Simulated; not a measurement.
Crystal: HfB.

```
Hf B
1.0
     0.00000    2.31000    2.31000
     2.31000    0.00000    2.31000
     2.31000    2.31000    0.00000
Hf B
1 1
Cartesian
  2.3100 2.3100 2.3100
  0.0000 0.0000 0.0000
```

Base run:

| Quantity | Value |
| --- | --- |
| Program | unnamed code |
| Functional | revPBE |
| Potentials or basis | built-in PAW |
| Cutoff | 420 eV (not typed: the program's choice for these potentials) |
| k mesh | 10 × 10 × 10 |
| Occupations | fermi-dirac, width 0.05 eV |
| Spin | no spin polarisation |

Its results: band gap on the k mesh none (metal or under the smearing width); pressure 32.5 GPa.

The run is repeated on the same cell with these changes: functional from revPBE to RPBE. What comes out?

Band gap on the k mesh none (metal or under the smearing width); pressure 33.5 GPa.

Caveats: the pressure on the cell as given is tens of GPa; spin-orbit coupling is left out, which moves the levels of the heavy elements; the PAW data sets come from PBE, with cores solved anew for the run's functional, which leaves a small shift of forces and pressure.

Wall-clock times with 2 atoms in the input: RPBE band structure, 1.1 s; revPBE band structure, 1.2 s. They ran on 2 threads of Intel Xeon 6975P-C (Granite Rapids). Each time covers all that its run computed. The hosts were shared with other jobs. The program was a development build.
